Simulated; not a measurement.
# F2H4O2Si2: single points with varied inputs, part 2 of 2

Gaussian basis; the settings change from run to run.

## (6) PBE-QIDH/def2-SVP

This run has finite nuclei.

Contents of in.yaml:

```yaml
crystal:
  periodic: [false, false, false]
  atoms:
    - {symbol: O, position_ang: [-1.492679, -1.073703, 1.742245]}
    - {symbol: Si, position_ang: [-0.408352, 0.033144, 1.274941]}
    - {symbol: F, position_ang: [-1.082512, 1.471553, 1.182658]}
    - {symbol: O, position_ang: [0.171587, -0.308089, -0.200846]}
    - {symbol: Si, position_ang: [0.907289, 0.142929, -1.574201]}
    - {symbol: F, position_ang: [2.305510, 0.818707, -1.221931]}
    - {symbol: H, position_ang: [-2.239327, -1.284748, 1.180220]}
    - {symbol: H, position_ang: [0.653041, 0.066862, 2.284292]}
    - {symbol: H, position_ang: [0.092639, 1.148435, -2.287459]}
    - {symbol: H, position_ang: [1.175903, -1.066288, -2.376819]}
basis:
  gaussian: {orbitals: def2-SVP, nuclear_model: gaussian}
hamiltonian: {xc: {name: PBE-QIDH}}
```

The run is started by

```sh
dft run in.yaml --threads 4 --pin off --events-out ev --progress --plain --max-ram 10444MiB
```

The program printed (excerpt; [...] marks lines left out):

```text
Functional definition: PBE-QIDH
  name "PBE-QIDH"
  cite "Brémond, Sancho-García, Pérez-Jiménez & Adamo, J. Chem. Phys. 141, 031101 (2014) doi:10.1063/1.4890314"
  cite "Perdew, Burke & Ernzerhof, Phys. Rev. Lett. 77, 3865 (1996) doi:10.1103/PhysRevLett.77.3865"
[...]
1047 factors; integrals over basis functions are off by at most 1.0e-3 eV
[...]
mean field -25308.64677617 eV, -930.0756142074 hartree, gradient 1.9e-6 eV, S^2 0.000000; 0 other end points of the search recorded, 0 dependent functions left out
14 core orbitals not correlated: weight in the atoms' cores, before any rotation towards them, 1.000 or more for the frozen orbitals, at most 0.000 for the correlated occupied ones
reference -25308.64678739 eV, -930.0756146198 hartree; 19, 19 occupied and 79, 79 virtual orbitals, 1047 factors
second order -28.07357426 eV of doubles, -0.00000000 eV of singles
Total energy: -25318.00464548 eV, -930.4195095615 hartree
```

Run time: 1.5 s. Hardware: 4 threads of AMD EPYC 7B13, shared host.

## (7) r2SCAN0/def2-TZVPP

Set apart from the defaults: D4 dispersion, high accuracy.

in.yaml, as its differences from that of step 6:

```diff
@@ -14,3 +14,5 @@
 basis:
-  gaussian: {orbitals: def2-SVP, nuclear_model: gaussian}
-hamiltonian: {xc: {name: PBE-QIDH}}
+  gaussian: {orbitals: def2-TZVPP}
+hamiltonian: {xc: {name: r2SCAN0}, dispersion: d4}
+accuracy: high
+output: {forces: true}
```

Launched as before.

The program printed (excerpt; [...] marks lines left out):

```text
Functional definition: r2SCAN0
  name "r2SCAN0"
  cite "Bursch, Neugebauer, Ehlert & Grimme, J. Chem. Phys. 156, 134105 (2022) doi:10.1063/5.0086040"
  cite "Furness, Kaplan, Ning, Perdew & Sun, J. Phys. Chem. Lett. 11, 8208 (2020) doi:10.1021/acs.jpclett.0c02405"
  cite "Furness, Kaplan, Ning, Perdew & Sun, J. Phys. Chem. Lett. 11, 9248 (2020) doi:10.1021/acs.jpclett.0c03077"
  parent r2scan
[...]
4529 factors; integrals over basis functions are off by at most 2.9e-8 eV
[...]
mean field -25353.98450086 eV, -931.7417448587 hartree, gradient 2.1e-8 eV, S^2 0.000000; 0 other end points of the search recorded, 0 dependent functions left out
[...]
reference -25353.98450169 eV, -931.7417448893 hartree; 33, 33 occupied and 231, 231 virtual orbitals, 4529 factors
Total energy: -25354.04969549 eV, -931.7441407173 hartree
Atom 0 at    -1.492679    -1.073703     1.742245 Å, force    -0.076758     0.150263    -0.307796 eV/Å
Atom 1 at    -0.408352     0.033144     1.274941 Å, force    -0.103047     0.042604    -0.084605 eV/Å
Atom 2 at    -1.082512     1.471553     1.182658 Å, force     0.151547    -0.342273     0.011620 eV/Å
Atom 3 at     0.171587    -0.308089    -0.200846 Å, force     0.026249     0.162814     0.030381 eV/Å
Atom 4 at     0.907289     0.142929    -1.574201 Å, force     0.110806     0.036999     0.171487 eV/Å
Atom 5 at     2.305510     0.818707    -1.221931 Å, force    -0.325265    -0.157561    -0.067047 eV/Å
Atom 6 at    -2.239327    -1.284748     1.180220 Å, force     0.272319     0.073607     0.208400 eV/Å
Atom 7 at     0.653041     0.066862     2.284292 Å, force    -0.117504     0.003903    -0.113221 eV/Å
Atom 8 at     0.092639     1.148435    -2.287459 Å, force     0.089540    -0.109543     0.072016 eV/Å
Atom 9 at     1.175903    -1.066288    -2.376819 Å, force    -0.027887     0.139188     0.078765 eV/Å
Dipole moment:    -0.278886    -0.264728    -0.247411 e Å
```

It took 21 s on 4 threads of AMD EPYC 7B13, shared host; peak memory 2.1 GiB.

Largest force 0.375 eV/Å, dipole 2.20 D.

## (8) PBE/6-31G*

This run has atoms shaken by 0.03 Å, relativity set to scalar.

Contents of in.yaml:

```yaml
crystal:
  periodic: [false, false, false]
  atoms:
    - {symbol: O, position_ang: [-1.516110, -1.087450, 1.708560]}
    - {symbol: Si, position_ang: [-0.355988, 0.026153, 1.274439]}
    - {symbol: F, position_ang: [-1.065421, 1.478752, 1.193878]}
    - {symbol: O, position_ang: [0.206358, -0.332205, -0.175779]}
    - {symbol: Si, position_ang: [0.928203, 0.137643, -1.565358]}
    - {symbol: F, position_ang: [2.321986, 0.792121, -1.233922]}
    - {symbol: H, position_ang: [-2.222462, -1.286183, 1.160362]}
    - {symbol: H, position_ang: [0.624954, 0.078827, 2.285416]}
    - {symbol: H, position_ang: [0.091719, 1.119283, -2.319935]}
    - {symbol: H, position_ang: [1.136864, -1.106464, -2.359723]}
basis:
  gaussian: {orbitals: "6-31G*"}
hamiltonian: {xc: {name: PBE}, pseudopotentials: {relativity: scalar}}
```

Launched as before.

The program printed:

```text
Functional definition: PBE
  name "PBE"
  cite "Perdew, Burke & Ernzerhof, Phys. Rev. Lett. 77, 3865 (1996) doi:10.1103/PhysRevLett.77.3865"
  parent pbe
  parameter kappa = 0.804
  parameter beta = 0.06672455060314922
  exchange = pbe_x(kappa = kappa, mu = beta*pi^2/3)
  correlation = pbe_c(beta = beta)
1114 factors; their error is unknown
mean field evaluation 1: about -25361.0242 eV, gradient 8.4e1 eV
mean field evaluation 2: about -25324.1977 eV, gradient 1.6e2 eV
mean field evaluation 4: about -25372.0371 eV, gradient 1.3e1 eV
mean field evaluation 8: about -25372.2735 eV, gradient 1.9e-1 eV
mean field evaluation 16: about -25372.1843 eV, gradient 8.8e-5 eV
mean field -25372.18428439 eV, -932.4105745671 hartree, gradient 8.8e-5 eV, S^2 0.000000; 0 other end points of the search recorded, 0 dependent functions left out
reference -25372.18432856 eV, -932.4105761905 hartree; 33, 33 occupied and 73, 73 virtual orbitals, 1114 factors
Total energy: -25372.18432856 eV, -932.4105761905 hartree
Relativity: scalar
```

It took 0.8 s on 4 threads of AMD EPYC 7B13, shared host.

## (9) CAM-B3LYP/STO-3G

Options: density fitting with def2-universal-jkfit, D4 dispersion, the search for lower states set to light.

Contents of in.yaml:

```yaml
crystal:
  periodic: [false, false, false]
  atoms:
    - {symbol: O, position_ang: [-1.492679, -1.073703, 1.742245]}
    - {symbol: Si, position_ang: [-0.408352, 0.033144, 1.274941]}
    - {symbol: F, position_ang: [-1.082512, 1.471553, 1.182658]}
    - {symbol: O, position_ang: [0.171587, -0.308089, -0.200846]}
    - {symbol: Si, position_ang: [0.907289, 0.142929, -1.574201]}
    - {symbol: F, position_ang: [2.305510, 0.818707, -1.221931]}
    - {symbol: H, position_ang: [-2.239327, -1.284748, 1.180220]}
    - {symbol: H, position_ang: [0.653041, 0.066862, 2.284292]}
    - {symbol: H, position_ang: [0.092639, 1.148435, -2.287459]}
    - {symbol: H, position_ang: [1.175903, -1.066288, -2.376819]}
basis:
  gaussian: {orbitals: STO-3G, fitting: {mean_field: def2-universal-jkfit}}
hamiltonian: {xc: {name: CAM-B3LYP}, dispersion: d4}
scf: {lower_state_search: light}
```

Launched as before.

The program printed (excerpt; [...] marks lines left out):

```text
Functional definition: CAM-B3LYP
  name "CAM-B3LYP"
  cite "Yanai, Tew & Handy, Chem. Phys. Lett. 393, 51 (2004) doi:10.1016/j.cplett.2004.06.011"
  cite "Iikura, Tsuneda, Yanai & Hirao, J. Chem. Phys. 115, 3540 (2001) doi:10.1063/1.1383587"
  cite "Becke, Phys. Rev. A 38, 3098 (1988) doi:10.1103/PhysRevA.38.3098"
  cite "Lee, Yang & Parr, Phys. Rev. B 37, 785 (1988) doi:10.1103/PhysRevB.37.785"
  cite "Vosko, Wilk & Nusair, Can. J. Phys. 58, 1200 (1980) doi:10.1139/p80-159"
[...]
  # Exact exchange under (alpha + beta erf(omega r))/r, Becke's under what is left of 1/r.
[...]
636 factors; integrals over basis functions are off by at most 7.5e-3 eV
636 factors; integrals over basis functions are off by at most 3.2e-7 eV
[...]
mean field -25026.58197624 eV, -919.7099240003 hartree, gradient 4.3e-5 eV, S^2 0.000000; 0 other end points of the search recorded, 0 dependent functions left out
reference -25026.58206727 eV, -919.7099273454 hartree; 33, 33 occupied and 9, 9 virtual orbitals, 636 factors
Total energy: -25026.77509621 eV, -919.7170210284 hartree
```

It took 0.5 s on 4 threads of AMD EPYC 7B13, shared host.

## (10) PBE-QIDH/6-31G*

Options: atoms shaken by 0.08 Å, relativity set to scalar.

Contents of in.yaml:

```yaml
crystal:
  periodic: [false, false, false]
  atoms:
    - {symbol: O, position_ang: [-1.494196, -1.092016, 1.749997]}
    - {symbol: Si, position_ang: [-0.374135, 0.042723, 1.261932]}
    - {symbol: F, position_ang: [-1.066393, 1.443372, 1.163592]}
    - {symbol: O, position_ang: [0.141294, -0.393148, -0.212667]}
    - {symbol: Si, position_ang: [0.759570, 0.171245, -1.431521]}
    - {symbol: F, position_ang: [2.370094, 0.818713, -1.201225]}
    - {symbol: H, position_ang: [-2.182596, -1.270910, 1.133675]}
    - {symbol: H, position_ang: [0.805900, 0.122547, 2.438375]}
    - {symbol: H, position_ang: [0.087312, 1.159566, -2.249772]}
    - {symbol: H, position_ang: [1.214192, -0.959596, -2.433425]}
basis:
  gaussian: {orbitals: "6-31G*"}
hamiltonian: {xc: {name: PBE-QIDH}, pseudopotentials: {relativity: scalar}}
output: {forces: true}
```

Same command.

The program printed (excerpt; [...] marks lines left out):

```text
Functional definition: PBE-QIDH
  name "PBE-QIDH"
  cite "Brémond, Sancho-García, Pérez-Jiménez & Adamo, J. Chem. Phys. 141, 031101 (2014) doi:10.1063/1.4890314"
  cite "Perdew, Burke & Ernzerhof, Phys. Rev. Lett. 77, 3865 (1996) doi:10.1103/PhysRevLett.77.3865"
[...]
958 factors; integrals over basis functions are off by at most 9.3e-4 eV
[...]
mean field -25355.21427520 eV, -931.7869382320 hartree, gradient 2.8e-6 eV, S^2 0.000000; 0 other end points of the search recorded, 0 dependent functions left out
14 core orbitals not correlated: weight in the atoms' cores, before any rotation towards them, 1.000 or more for the frozen orbitals, at most 0.000 for the correlated occupied ones
reference -25355.21428751 eV, -931.7869386843 hartree; 19, 19 occupied and 73, 73 virtual orbitals, 958 factors
second order -26.39852605 eV of doubles, -0.00000000 eV of singles
[...]
Relativity: scalar
Atom 0 at    -1.494196    -1.092016     1.749997 Å, force     1.815509     1.102384     0.435224 eV/Å
Atom 1 at    -0.374135     0.042723     1.261932 Å, force     0.789146    -1.794921     3.916530 eV/Å
Atom 2 at    -1.066393     1.443372     1.163592 Å, force    -0.275170     1.018191    -0.355915 eV/Å
Atom 3 at     0.141294    -0.393148    -0.212667 Å, force    -2.955878    -2.184883     5.838623 eV/Å
Atom 4 at     0.759570     0.171245    -1.431521 Å, force     8.591297     1.875704    -8.557970 eV/Å
Atom 5 at     2.370094     0.818713    -1.201225 Å, force    -3.431571    -0.894900     0.227171 eV/Å
Atom 6 at    -2.182596    -1.270910     1.133675 Å, force    -0.900724    -0.296688    -0.751978 eV/Å
Atom 7 at     0.805900     0.122547     2.438375 Å, force    -1.972935    -0.211000    -2.259241 eV/Å
Atom 8 at     0.087312     1.159566    -2.249772 Å, force    -0.704535     0.544629     0.351080 eV/Å
Atom 9 at     1.214192    -0.959596    -2.433425 Å, force    -0.955140     0.841483     1.156477 eV/Å
Dipole moment:    -0.603845    -0.143006    -0.031444 e Å
```

It took 3.3 s on 4 threads of AMD EPYC 7B13, shared host.

Largest force 12.271 eV/Å, dipole 2.98 D.

## (11) All runs side by side

```tsv
level	charge	multiplicity	geometry	functions	energy (eV)	time
CAM-B3LYP/aug-cc-pVDZ	0	1	relaxed	182	-25354.033	4.1 s
MP2/def2-mTZVP	0	1	shaken	142	-25309.086	2.9 s
revPBE/def2-TZVP	0	1	scaled	222	-25390.341	2.1 s
r2SCAN0/def2-SVP	0	1	relaxed	112	-25335.558	2.1 s
PBE-QIDH/def2-SVP	0	1	relaxed	112	-25318.005	1.5 s
r2SCAN0/def2-TZVPP	0	1	relaxed	264	-25354.050	21 s
PBE/6-31G*	0	1	shaken	106	-25372.184	0.8 s
CAM-B3LYP/STO-3G	0	1	relaxed	42	-25026.775	0.5 s
PBE-QIDH/6-31G*	0	1	shaken	106	-25364.014	3.3 s
```

## (12) What came out

This closing draws on all 2 parts.

| quantity | value |
| --- | --- |
| runs | 9 |
| quickest | CAM-B3LYP/STO-3G, 0.5 s |
| slowest | r2SCAN0/def2-TZVPP, 21 s |
| spread of total energies, same state and geometry | 327.3 eV |
| dipole, same state and geometry | 2.20 to 2.31 D |

r2SCAN0/def2-TZVPP took 42 times as long as CAM-B3LYP/STO-3G. The jobs differ in tasks and options as well as level. Total energies at one charge and spin differ by 327 eV between levels, so only differences within one level mean anything. At the PBE0-D4/def2-TZVP geometry and in the same state, runs without warnings or point charges leave forces up to 1.68 eV/Å (CAM-B3LYP/aug-cc-pVDZ), against 12.3 eV/Å where the atoms were moved. At that geometry and state the dipole changes by 5 % between the lowest and highest value.
